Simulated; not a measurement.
BIr under changes of volume

One of the cells (10.832 Å³/atom); the others are scaled copies at fixed shape and fractional positions:

```
CELL_PARAMETERS angstrom
3.04211 0.00000 0.00000
-1.52105 2.63454 0.00000
0.00000 0.00000 2.70297
ATOMIC_POSITIONS crystal
Ir 0.66667 0.33333 0.00000
B 0.00000 0.00000 0.50000
```

The cell comes from a database or a generator and needn't be the stable form of this composition.

```yaml
Program: an electronic-structure code
Functional: r2SCAN
Potentials_or_basis: all-electron LAPW, scalar-relativistic
Cutoff: 297 eV (chosen from the basis error)
Basis_error_allowed: 0.001 eV/atom
k_mesh: 10 × 10 × 10
Occupations: fermi-dirac, width 0.05 eV
Spin: no spin polarisation
```

```csv
volume (Å³/atom),energy over the lowest point (meV/atom),pressure (GPa)
10.182,35.03,20.7
10.398,12.93,12.3
10.615,1.63,4.7
10.832,0.00,-2.1
11.048,7.03,-8.1
11.265,?,?
11.481,43.51,-18.4
```

What does the run at 11.265 Å³/atom give?

Energy over the lowest point 21.80 meV/atom; pressure -13.6 GPa.

Worked out: A Birch-Murnaghan fit of order 3 (a polynomial in V^(-2/3)) to the other rows has its minimum at 10.76 Å³/atom with B0 = V·E''(V) = 330 GPa and B' = 4.6 at fixed shape and positions, which overstates the stiffness. It gives 21.85 meV/atom at 11.265 Å³/atom, against the run's 21.80, and -dE/dV = -13.6 GPa, against -13.6.

Energies are extrapolated to zero smearing.

Time and hardware: 7 timed runs behind this (r2SCAN single point; inputs of 2 atoms) needed 31 to 32 s of wall time each (median 32 s), on one thread of Arm Neoverse V1. Launch command: `dft run input.yaml --threads 1 --pin off --max-ram 3072MiB --backend cpu --events-out ev --progress --plain --runs-dir out`. The hosts were shared, and the program was a development build.
